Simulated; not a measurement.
# InSe (001): surface energy and levels

The task, for InSe: compute energy, relaxation and work function or band edges of the (001) face.

The COD entry's cell or inner coordinates are ideal or old and differ from later refinements, so a difference from it is no clean test against experiment.

Program: an electronic-structure code. Level of theory: DFT PBE+D3(BJ), scalar-relativistic, plane waves, PAW. These are calculated values, not measurements.

1 further run of the same task is left out (set aside as unsound or not needed).

### Step 1. Starting point

It takes space group R3m (No. 160, trigonal). Conventional cell: a = 4.037 Å, b = 4.037 Å, c = 24.908 Å, α = 90.00°, β = 90.00°, γ = 120.00°. Around In (site symmetry 3m) lie 3 Se at 2.66 Å and 1 In at 2.79 Å. Se (site symmetry 3m) is surrounded by 3 In at 2.66 Å.

Structure file:

```cif
data_structure
_symmetry_space_group_name_H-M 'P 1'
_symmetry_Int_Tables_number 1
_cell_length_a 8.6237
_cell_length_b 8.6237
_cell_length_c 8.6237
_cell_angle_alpha 27.073
_cell_angle_beta 27.073
_cell_angle_gamma 27.073
_cell_volume 117.18
loop_
_atom_site_label
_atom_site_type_symbol
_atom_site_fract_x
_atom_site_fract_y
_atom_site_fract_z
_atom_site_occupancy
In1 In 0.99961 0.99961 0.99961 1
In2 In 0.11176 0.11176 0.11176 1
Se1 Se 0.61472 0.61472 0.61472 1
Se2 Se 0.82990 0.82990 0.82990 1
```

It is the result of an earlier relaxation at this level (volume 29.30 Å³/atom; gap on the mesh: 0.30 eV).

### Step 2. Band edges and mean potential of the bulk

Input file input.yaml:

```yaml
crystal:
  lattice:
    - [2.018488726, 1.1653750093, 8.3027172652]
    - [-2.018488726, 1.1653750093, 8.3027172652]
    - [0.0, -2.3307500186, 8.3027172652]
  atoms:
    - { symbol: In, position: [-0.0003856654, -0.0003856654, -0.0003856654] }
    - { symbol: In, position: [0.1117587352, 0.1117587352, 0.1117587352] }
    - { symbol: Se, position: [0.6147242529, 0.6147242529, 0.6147242529] }
    - { symbol: Se, position: [0.8299026773, 0.8299026773, 0.8299026773] }
basis:
  ecutwfc: 420
kpoints:
  mp_grid: { grid: [12, 12, 12] }
  band_path: { path: [VBM, CBM], npoints: 2 }
hamiltonian:
  xc: pbe
  dispersion: d3bj
scf:
  occupations: { method: gaussian, width: 0.02 }
output:
  forces: true
  stress: true
  eigenvalues: true
```

Command:

```bash
$ dft run input.yaml --threads 1 --pin off --max-ram 2560MiB --backend cpu --events-out ev --progress --plain --runs-dir out
```

What it wrote, shortened:

```text
Warning: RAYON_NUM_THREADS=1 ignored (pool sized by the plan → 1); use --threads N
[...]
Pseudopotentials: kind: paw
Pseudopotential: In, paw, valence charge 13, recommended cutoff 420 eV (normal), In.paw
Pseudopotential: Se, paw, valence charge 16, recommended cutoff 420 eV (normal), Se.paw
Functional definition: PBE
[...]
Crystal: 4 atoms, lattice volume = 117.183 Å³
Basis set: ecut = 420 eV, 2295 PW (Γ), FFT grids on a1−a3, a2−a3, a3, exchange–correlation on 54×54×120 points (8 copies of the dense FFT grid, shifted against one another)
Bands: 35, of which v1, the nominal top of the filled ones, is band 29 counted from 1 (28 counted from 0)
Symmetry: 6 space group operations
Space group: R3m (ITA 160), of the structure as read, at distance tolerance 4.9e-5 Å
k-points: 189 of 1728 (time reversal used)
[...]
SCF iter   1: F=—  HF=-22137.086978 eV  |F-HF|=—  |Δ(HF+E_count)|=         —  Δρ=1.65e-3  dr2=8.14e-3  ethr=1.77e-3  ⟨swp⟩=7.1  Hψ=27501  notcnv=0
[...]
SCF iter   7: F=-22137.083399 eV  HF=-22137.083399 eV  |F-HF|=1.17e-9  |Δ(HF+E_count)|=   1.64e-7  Δρ=2.74e-6  dr2=9.08e-9  ethr=1.72e-10  ⟨swp⟩=8.2  Hψ=24818  notcnv=0
[...]
NSCF: frozen V_eff on 32 k-points
NSCF: frozen V_eff on 32 k-points
NSCF: frozen V_eff on 12 k-points
NSCF: frozen V_eff on 3 k-points
NSCF: frozen V_eff on 3 k-points
NSCF: frozen V_eff on 3 k-points
NSCF: frozen V_eff on 3 k-points
NSCF: frozen V_eff on 3 k-points
NSCF: frozen V_eff on 3 k-points
SCF converged after 7 iterations
Free energy (F): -22137.083399 eV
[...]
E sigma→0 (E₀):  -22137.083399 eV
Fermi energy:    7.458466 eV
[...]
--- Forces (eV/Å), atoms counted from 1 ---
  atom   1  In    -0.00000000     0.00000000    -0.00028107
  atom   2  In     0.00000000     0.00000000     0.00027995
  atom   3  Se     0.00000000    -0.00000000    -0.00019967
  atom   4  Se     0.00000000    -0.00000000     0.00021450
[...]
--- Stress (GPa, compression-positive) ---
       -0.002062       0.000000       0.000000
        0.000000      -0.002062       0.000000
        0.000000       0.000000       0.000024
  P = ⅓ Tr σ = -0.0014 GPa (-0.014 kbar)
--- Band table (eV; the first three rows and the last of 189) ---
[...]
```

Wall time 81 s (1 thread of Intel Xeon at 2.70GHz, shared host); peak memory 0.78 GiB.

It gives the reference energy and the valence top over the mean potential, needed to line up the bands later. Its energy with the smearing taken to zero: -5534.2708 eV/atom.

### Step 3. Cutting the (001) slab

Miller indices refer to the conventional cell of the relaxed bulk, R3m (No. 160): a = 4.037 Å, b = 4.037 Å, c = 24.908 Å, α = 90.00°, β = 90.00°, γ = 120.00°.

The slab is a (001) slab, 13.7 Å thick as cut, with 15 Å of vacuum; its outer planes are Se (top) and Se (bottom).

The slab as cut. Its planes from the bottom up:

| plane | atoms per cell | height over the lowest (Å) |
| --- | --- | --- |
| 1 | Se | 0.00 |
| 2 | In | 1.28 |
| 3 | In | 4.08 |
| 4 | Se | 5.36 |
| 5 | Se | 8.30 |
| 6 | In | 9.58 |
| 7 | In | 12.38 |
| 8 | Se | 13.66 |

### Step 4. The slab as cut, atoms at the bulk's places

A dipole layer in the vacuum cancels the field that periodic copies would set up if the slab's two faces differ.

Input file input.yaml:

```yaml
crystal:
  lattice:
    - [4.036977452, 0.0, 0.0]
    - [-2.018488726, 3.496125028, 0.0]
    - [0.0, 0.0, 28.6624141248]
  atoms:
    - { symbol: Se, position: [0.0, 0.0, 0.2616667238] }
    - { symbol: In, position: [0.6666666667, 0.3333333333, 0.3064013991] }
    - { symbol: In, position: [0.6666666667, 0.3333333333, 0.4038568941] }
    - { symbol: Se, position: [0.0, 0.0, 0.4486606328] }
    - { symbol: Se, position: [0.6666666667, 0.3333333333, 0.5513393672] }
    - { symbol: In, position: [0.3333333333, 0.6666666667, 0.5960740425] }
    - { symbol: In, position: [0.3333333333, 0.6666666667, 0.6935295374] }
    - { symbol: Se, position: [0.6666666667, 0.3333333333, 0.7383332762] }
basis:
  ecutwfc: 420
kpoints:
  mp_grid: { grid: [9, 9, 1] }
hamiltonian:
  xc: pbe
  dispersion: d3bj
scf:
  occupations: { method: gaussian, width: 0.05 }
output:
  forces: true
  stress: true
  eigenvalues: true
  write_density: true
  write_potential: true
  elf: true
  volumetric_format: npy
efield:
  axis: 3
  dipole_correction: true
```

Command:

```bash
$ dft run input.yaml --threads 1 --pin off --max-ram 2560MiB --backend cpu --events-out ev --progress --plain --runs-dir out
```

What it wrote:

```text
Warning: RAYON_NUM_THREADS=1 ignored (pool sized by the plan → 1); use --threads N
Engine: dft, x86_64-unknown-linux-gnu
Pseudopotentials: kind: paw
Pseudopotential: Se, paw, valence charge 16, recommended cutoff 420 eV (normal), Se.paw
Pseudopotential: In, paw, valence charge 13, recommended cutoff 420 eV (normal), In.paw
Functional definition: PBE
  parameter kappa = 0.804
  parameter beta = 0.06672455060314922
  exchange = pbe_x(kappa = kappa, mu = beta*pi^2/3)
  correlation = pbe_c(beta = beta)
Crystal: 8 atoms, lattice volume = 404.535 Å³
Basis set: ecut = 420 eV, 7907 PW (Γ), exchange–correlation on 54×54×384 points (8 copies of the dense FFT grid, shifted against one another)
Bands: 70, of which v1, the nominal top of the filled ones, is band 58 counted from 1 (57 counted from 0)
Symmetry: 6 space group operations
Space group: P3m1 (ITA 156), of the structure as read, at distance tolerance 7.4e-5 Å
k-points: 12 of 81 (time reversal used)
Non-local potential: Se, projectors of the file, l = 0: 2, l = 1: 2, l = 2: 3, l = 3: 1
Non-local potential: In, projectors of the file, l = 0: 2, l = 1: 2, l = 2: 2, l = 3: 2
PAW form: soft (Blöchl's): semilocal exchange-correlation on the pseudo side does not see the compensation charge
PAW one-centre angular grid: Se, 590 points (default); XC on 64 Gauss nodes
PAW one-centre angular grid: In, 590 points (default); XC on 64 Gauss nodes
Initial density: superposition of atomic densities (neutral atoms: chi_scale 0, normalization atom), corrected by the library's trained network
Initial wavefunctions: pseudopotential atomic-orbital guess
Functional: x = pbe(κ = 0.804, μ = 0.2195149727645171), c = pbe(β = 0.06672455060314922)
SCF iter   1: F=—  HF=-44273.898602 eV  |F-HF|=—  |Δ(HF+E_count)|=         —  Δρ=1.68e-3  dr2=7.35e-2  ethr=1.77e-3  p=0.001 e·Å  D=2.35e-4 V/Å  ΔV_dip=-0.01 eV  dr2_dipole=5.83e-5  V_vac-E_F(+/−)=5.23/5.23 eV  ⟨swp⟩=7.3  Hψ=3604  notcnv=0  defer=8
efield: sawtooth ramp at fractional position 0.9500 (placed from the atoms, in the widest stretch of the axis that holds none; the zero of the levels goes with the place), width 0.1000; the density the first Hamiltonian is built on has a dipole p = 0.001 e·Å; the dipole correction subtracts the counter field D = 2.35e-4 V/Å, which shifts the + side's vacuum level by -0.01 eV against the − side's; the planar-averaged density in the ramp window peaks in size at 2.1e-5 e/Å³
preconditioner: auto → Resta (q_TF=auto, 2.216 Å⁻¹)  ε∞=2.3  [insulator: Δε(μ)=1.017 eV  Ē_g=13.861 eV  σ=0.050 eV  W_gap=1.00  n_scr=86 (ndim 8)  ℏωp=16.1 eV  f_vac=0.429  D(μ)=0.00/eV (n_scr^D=0)  ε∞_Penn≈2.3  vacuum switching on, ρ_ref=1.4e-2 e/Å³]
SCF iter   2: F=—  HF=-44273.899616 eV  |F-HF|=—  |Δ(HF+E_count)|=   1.01e-3  Δρ=1.34e-3  dr2=9.16e-2  ethr=6.33e-5  p=-0.003 e·Å  D=-1.37e-3 V/Å  ΔV_dip=0.04 eV  dr2_dipole=1.51e-4  V_vac-E_F(+/−)=4.99/4.95 eV  ⟨swp⟩=2.1  Hψ=1115  notcnv=0  defer=88
SCF iter   3: F=—  HF=-44273.890684 eV  |F-HF|=—  |Δ(HF+E_count)|=   8.93e-3  Δρ=4.28e-4  dr2=2.82e-3  ethr=6.33e-5  p=-0.000 e·Å  D=-5.66e-5 V/Å  ΔV_dip=0.00 eV  dr2_dipole=1.05e-5  V_vac-E_F(+/−)=5.12/5.12 eV  ⟨swp⟩=2.1  Hψ=891  notcnv=0  defer=88
SCF iter   4: F=—  HF=-44273.890700 eV  |F-HF|=—  |Δ(HF+E_count)|=   1.58e-5  Δρ=2.12e-4  dr2=2.57e-4  ethr=2.43e-6  p=-0.001 e·Å  D=-5.38e-4 V/Å  ΔV_dip=0.02 eV  dr2_dipole=6.83e-6  V_vac-E_F(+/−)=5.12/5.10 eV  ⟨swp⟩=2.0  Hψ=872  notcnv=0  defer=88
SCF iter   5: F=—  HF=-44273.890819 eV  |F-HF|=—  |Δ(HF+E_count)|=   1.20e-4  Δρ=6.90e-5  dr2=4.46e-5  ethr=2.21e-7  p=0.000 e·Å  D=1.32e-4 V/Å  ΔV_dip=-0.00 eV  dr2_dipole=2.62e-5  V_vac-E_F(+/−)=5.10/5.11 eV  ⟨swp⟩=2.0  Hψ=968  notcnv=0  defer=88
SCF iter   6: F=—  HF=-44273.890973 eV  |F-HF|=—  |Δ(HF+E_count)|=   1.54e-4  Δρ=4.92e-5  dr2=6.38e-5  ethr=3.85e-8  p=-0.002 e·Å  D=-9.19e-4 V/Å  ΔV_dip=0.03 eV  dr2_dipole=5.58e-5  V_vac-E_F(+/−)=5.12/5.09 eV  ⟨swp⟩=2.0  Hψ=968  notcnv=0  defer=88
SCF iter   7: F=—  HF=-44273.890968 eV  |F-HF|=—  |Δ(HF+E_count)|=   5.26e-6  Δρ=1.32e-5  dr2=9.26e-7  ethr=3.85e-8  p=-0.001 e·Å  D=-2.78e-4 V/Å  ΔV_dip=0.01 eV  dr2_dipole=5.35e-8  V_vac-E_F(+/−)=5.11/5.10 eV  ⟨swp⟩=2.0  Hψ=872  notcnv=0  defer=88
SCF iter   8: F=—  HF=-44273.890969 eV  |F-HF|=—  |Δ(HF+E_count)|=   1.02e-6  Δρ=5.20e-6  dr2=1.61e-7  ethr=7.99e-10  p=-0.001 e·Å  D=-2.97e-4 V/Å  ΔV_dip=0.01 eV  dr2_dipole=7.56e-10  V_vac-E_F(+/−)=5.11/5.10 eV  ⟨swp⟩=2.2  Hψ=1084  notcnv=0  defer=88
SCF iter   9: F=-44273.890969 eV  HF=-44273.890969 eV  |F-HF|=5.01e-8  |Δ(HF+E_count)|=   1.87e-7  Δρ=2.13e-6  dr2=7.97e-8  ethr=8.62e-11  p=-0.001 e·Å  D=-3.03e-4 V/Å  ΔV_dip=0.01 eV  dr2_dipole=1.39e-10  V_vac-E_F(+/−)=5.11/5.10 eV  ⟨swp⟩=17.6  Hψ=6485  notcnv=0
SCF 1 converged in 9 iterations: F = -44273.890969 eV  dr2 = 7.97e-8
WARN: The input density's exchange-correlation potential varies sharply where the density is thin. Do not read a vacuum level from v_tot or v_xc, or from such a field of the output density. On a cell that repeats whose density bears no net charge and no dipole along the vacuum's axis use v_es (v_loc + v_h of the components); under efield.dipole_correction with no amplitude use v_es + v_field, which holds any external_charges[].barrier, or the levels of the report's work_function block, which leave it out; under a non-zero efield.amplitude the vacuum is tilted and has no level; on a cell that repeats and bears such a dipole with no correction it is tilted too, and efield.dipole_correction with no amplitude gives each side of its ramp a level where efield: is served; in a cell that repeats whose density bears a net charge (total_charge, or a fill off its count) it is curved and has none; of a slab under crystal.periodic whose density bears no net charge use v_es, which has a level on each side, short of where the two are joined; of another it falls or rises all the way out and has none; of a slab beside external_charges read slab_vacuum_level instead, which it has where they leave it neutral. The grid or the basis barely resolves most such structure, and the values can differ between equally converged runs; as a rule a tighter scf.convergence.dr2_threshold does not remove it. Where the density itself ripples (under the LDA too) a higher basis.ecutwfc lessens it. The files hold the spikes' plane waves up to the density's cutoff. Files: v_tot and the like, and their columns of v_z.tsv (output.write_potential); v_xc and the like, and their columns of v_comp_z.tsv (output.write_potential_components); where files of the output density stand in their place, no point of their own thin density is over the threshold below, and this is of outcome.potential() and, of a run that writes arrays (npy), the arrays of these names. Measured: with its Gaussian average of σ = 0.25 Å subtracted twice, the exchange-correlation potential is over 0.1 eV at 2 of the grid points where the equally averaged density (valence and model cores) is under 1e-3 e/Å³, and 0.115 eV at the most among them, at an averaged density of 4.7e-7 e/Å³. See output.write_potential in the manual, Limitations
SCF converged after 9 iterations
Free energy (F): -44273.890969 eV
Harris-Foulkes:  -44273.890969 eV  (|F-HF|=5.01e-8)
Internal energy: -44273.890969 eV  (E = F + TS)
E sigma→0 (E₀):  -44273.890969 eV
Fermi energy:    2.125536 eV
Dipole field:    D = -0.000292 V/Å  (p = -0.000653 e·Å, saw-weighted, corrected)
Work function:   Φ+ = 5.1097 eV   Φ− = 5.1013 eV
Levels:          The Fermi level and band energies are counted from a zero that moves with the ramp; work functions are not
--- Per-component energies (eV) ---
  E_band       = -2433.187181
  E_kinetic    = 1444.186785
  E_local      = -92048.851523  (includes V_loc(G=0)·N_el)
  E_nonlocal   = -914.110924
  E_hartree    = 45106.179427
  E_xc         = -1276.831513
  E_vxc        = -788.137811  (∫ρ·V_xc dr)
  E_paw        = -24265.508372  (= ΣΔE_a)
  E_vpaw       = -338.625069  (= ΣTr[D̂ρ^β])
  E_aug_tail   = -0.002310  (compensation charges beyond the density's cutoff)
  E_efield     = 0.000000  (sawtooth field / dipole correction)
  E_vefield    = -0.000015  (∫n·V_field dr)
  E_ewald      = 27683.125916
  E_disp       = -2.078457  (pairwise vdW)
  E_smearing   = -0.000000  (= −TS)
  E_closure    = 0.000000  (closes the sum)
  Σ components = -44273.890969   (vs F -44273.890969, Δ=0.00e0)
--- Forces (eV/Å), atoms counted from 1 ---
  atom   1  Se     0.00000000    -0.00000000    -0.04398501
  atom   2  In     0.00000000     0.00000000     0.03589111
  atom   3  In    -0.00000000     0.00000000     0.00007701
  atom   4  Se     0.00000000    -0.00000000     0.00328895
  atom   5  Se     0.00000000    -0.00000000    -0.00472187
  atom   6  In    -0.00000000     0.00000000     0.00207661
  atom   7  In     0.00000000     0.00000000    -0.02417591
  atom   8  Se     0.00000000    -0.00000000     0.03153316
  max |Σ_I F_I| component: 1.59e-5 eV/Å
--- Stress (GPa, compression-positive) ---
       -0.022876      -0.000000      -0.000000
       -0.000000      -0.022876      -0.000000
       -0.000000      -0.000000       0.062402
  P = ⅓ Tr σ = 0.0055 GPa (0.055 kbar)
--- Band table (eV; the first three rows and the last of 12) ---
  k-point 0: bands = ["-45.4429", "-45.4429", "-45.4425", "-45.4425", "-45.4166", "-45.4166", "-45.4157", "-45.4157", "-45.4080", "-45.4080", "-45.4070", "-45.4057", "-45.3972", "-45.3972", "-45.3760", "-45.3760", "-45.3660", "-45.3660", "-45.3642", "-45.3544", "-12.7876", "-12.7801", "-12.6009", "-12.6009", "-12.5934", "-12.5934", "-12.5174", "-12.5174", "-12.5108", "-12.5108", "-12.5091", "-12.5091", "-12.5000", "-12.5000", "-12.3337", "-12.3337", "-12.3257", "-12.3257", "-12.3068", "-12.2984", "-11.4358", "-11.2328", "-11.1802", "-11.0580", "-4.2018", "-4.0086", "-2.0418", "-1.5675", "0.6246", "0.6246", "0.7744", "0.7744", "0.8026", "0.8041", "0.8041", "0.8677", "0.8677", "1.5522", "2.6279", "3.3410", "4.0522", "4.1257", "6.2360", "6.2360", "6.2877", "6.2877", "6.7914", "6.8961", "7.4208", "7.4982"]
  k-point 1: bands = ["-45.4429", "-45.4429", "-45.4425", "-45.4425", "-45.4167", "-45.4166", "-45.4157", "-45.4157", "-45.4080", "-45.4079", "-45.4070", "-45.4057", "-45.3972", "-45.3972", "-45.3760", "-45.3760", "-45.3660", "-45.3660", "-45.3641", "-45.3544", "-12.7871", "-12.7796", "-12.6412", "-12.6329", "-12.5993", "-12.5917", "-12.5630", "-12.5544", "-12.5131", "-12.5095", "-12.5052", "-12.5032", "-12.5027", "-12.4933", "-12.3616", "-12.3535", "-12.3347", "-12.3267", "-12.2657", "-12.2580", "-11.3082", "-11.1136", "-11.0637", "-10.9480", "-4.1264", "-3.9623", "-2.0300", "-1.7036", "-0.0870", "0.1110", "0.1630", "0.2903", "0.4634", "0.6325", "0.6675", "0.7525", "1.0595", "1.6187", "3.2752", "3.7006", "4.6341", "4.6471", "5.6760", "5.7198", "6.3454", "6.4116", "6.8247", "6.9013", "7.1205", "7.2019"]
  k-point 2: bands = ["-45.4429", "-45.4428", "-45.4425", "-45.4424", "-45.4167", "-45.4167", "-45.4158", "-45.4157", "-45.4080", "-45.4079", "-45.4069", "-45.4056", "-45.3972", "-45.3971", "-45.3760", "-45.3760", "-45.3660", "-45.3660", "-45.3641", "-45.3544", "-12.7997", "-12.7921", "-12.7104", "-12.7009", "-12.6571", "-12.6470", "-12.5974", "-12.5897", "-12.5211", "-12.5134", "-12.4895", "-12.4840", "-12.4838", "-12.4741", "-12.3802", "-12.3721", "-12.3372", "-12.3292", "-12.2228", "-12.2150", "-10.9874", "-10.8116", "-10.7672", "-10.6686", "-3.9735", "-3.9060", "-2.2554", "-2.1813", "-1.1719", "-0.8220", "-0.6256", "-0.0869", "0.1137", "0.3063", "0.3564", "0.4732", "1.1053", "1.4240", "3.8544", "4.0114", "4.3066", "4.5123", "5.9060", "5.9888", "6.2287", "6.3479", "6.4953", "6.5815", "7.3239", "7.3997"]
  k-point 11: bands = ["-45.4427", "-45.4427", "-45.4424", "-45.4424", "-45.4167", "-45.4167", "-45.4158", "-45.4158", "-45.4078", "-45.4078", "-45.4068", "-45.4055", "-45.3971", "-45.3971", "-45.3760", "-45.3760", "-45.3660", "-45.3660", "-45.3640", "-45.3543", "-12.8954", "-12.8886", "-12.7999", "-12.7918", "-12.7289", "-12.7213", "-12.6207", "-12.6130", "-12.5096", "-12.5020", "-12.4725", "-12.4661", "-12.4589", "-12.4497", "-12.3679", "-12.3662", "-12.3599", "-12.3582", "-12.1677", "-12.1600", "-10.0459", "-10.0440", "-9.9666", "-9.9577", "-4.1625", "-4.1520", "-3.3831", "-3.3675", "-1.8952", "-1.8462", "-1.5660", "-1.5327", "-0.5890", "-0.4685", "-0.1485", "-0.0256", "0.1685", "0.3353", "3.7535", "3.8422", "4.3453", "4.3852", "5.2685", "5.3347", "6.3038", "6.4289", "7.6070", "7.6281", "8.5819", "8.7180"]
```

Wall time 45 s (1 thread of Intel Xeon at 2.70GHz, shared host); peak memory 0.67 GiB.

Read from this run: gap on the mesh 1.01 eV; ionisation potential 5.62 eV; electron affinity 4.61 eV.

Density in a lattice plane of the grid's cell (edges 4.04 and 28.66 Å, at 0.333 of the third edge), which holds In and Se.

Values in e/Å³, 12 rows by 6 columns:
```
 0.00  0.00  0.00  0.00  0.00  0.00
 0.00  0.00  0.00  0.00  0.00  0.00
 0.16  0.05  0.16  1.44 16.70  1.43
 0.08  0.12  0.08  0.04  0.05  0.04
 0.20  0.20  0.20  0.41  0.66  0.41
 0.03  0.03  0.03  0.07  0.11  0.07
 0.20  0.16  0.20  1.60  7.61  1.59
 0.08  0.03  0.08  0.48  1.46  0.47
 0.16  0.25  0.16  0.07  0.06  0.07
 0.00  0.00  0.00  0.00  0.00  0.00
 0.00  0.00  0.00  0.00  0.00  0.00
 0.00  0.00  0.00  0.00  0.00  0.00
```
Columns run along the first of these edges and rows up along the second, over one cell in 6 and 12 even steps from the bottom left corner. Atoms in the plane (fractional): In at (0.67, 0.31), In at (0.67, 0.40), Se at (0.67, 0.55), Se at (0.67, 0.74).

ELF in the same plane.

Values, 12 rows by 6 columns:
```
0.00 0.00 0.00 0.00 0.00 0.00
0.01 0.00 0.01 0.07 0.12 0.07
0.59 0.07 0.59 0.79 0.42 0.79
0.25 0.32 0.25 0.10 0.08 0.10
0.31 0.18 0.31 0.71 0.70 0.71
0.04 0.07 0.04 0.28 0.62 0.28
0.31 0.50 0.31 0.22 0.01 0.22
0.25 0.06 0.25 0.27 0.24 0.27
0.59 0.70 0.59 0.18 0.10 0.18
0.01 0.02 0.01 0.00 0.00 0.00
0.00 0.00 0.00 0.00 0.00 0.00
0.00 0.00 0.00 0.00 0.00 0.00
```
Columns run along the first of these edges and rows up along the second, over one cell in 6 and 12 even steps from the bottom left corner. Atoms in the plane (fractional): In at (0.67, 0.31), In at (0.67, 0.40), Se at (0.67, 0.55), Se at (0.67, 0.74).

Both are smooth fields of the valence electrons: close to the nuclei they are not physical.

Maxima of ELF outside the ion cores: 0.88 beside Se, off the lines to its neighbours, 0.9 Å from Se; 0.81 in the shell around Se, 0.8 Å from Se; 0.80 on the Se–In line, 0.9 Å from Se.

(Continued in part 2 of 2.)
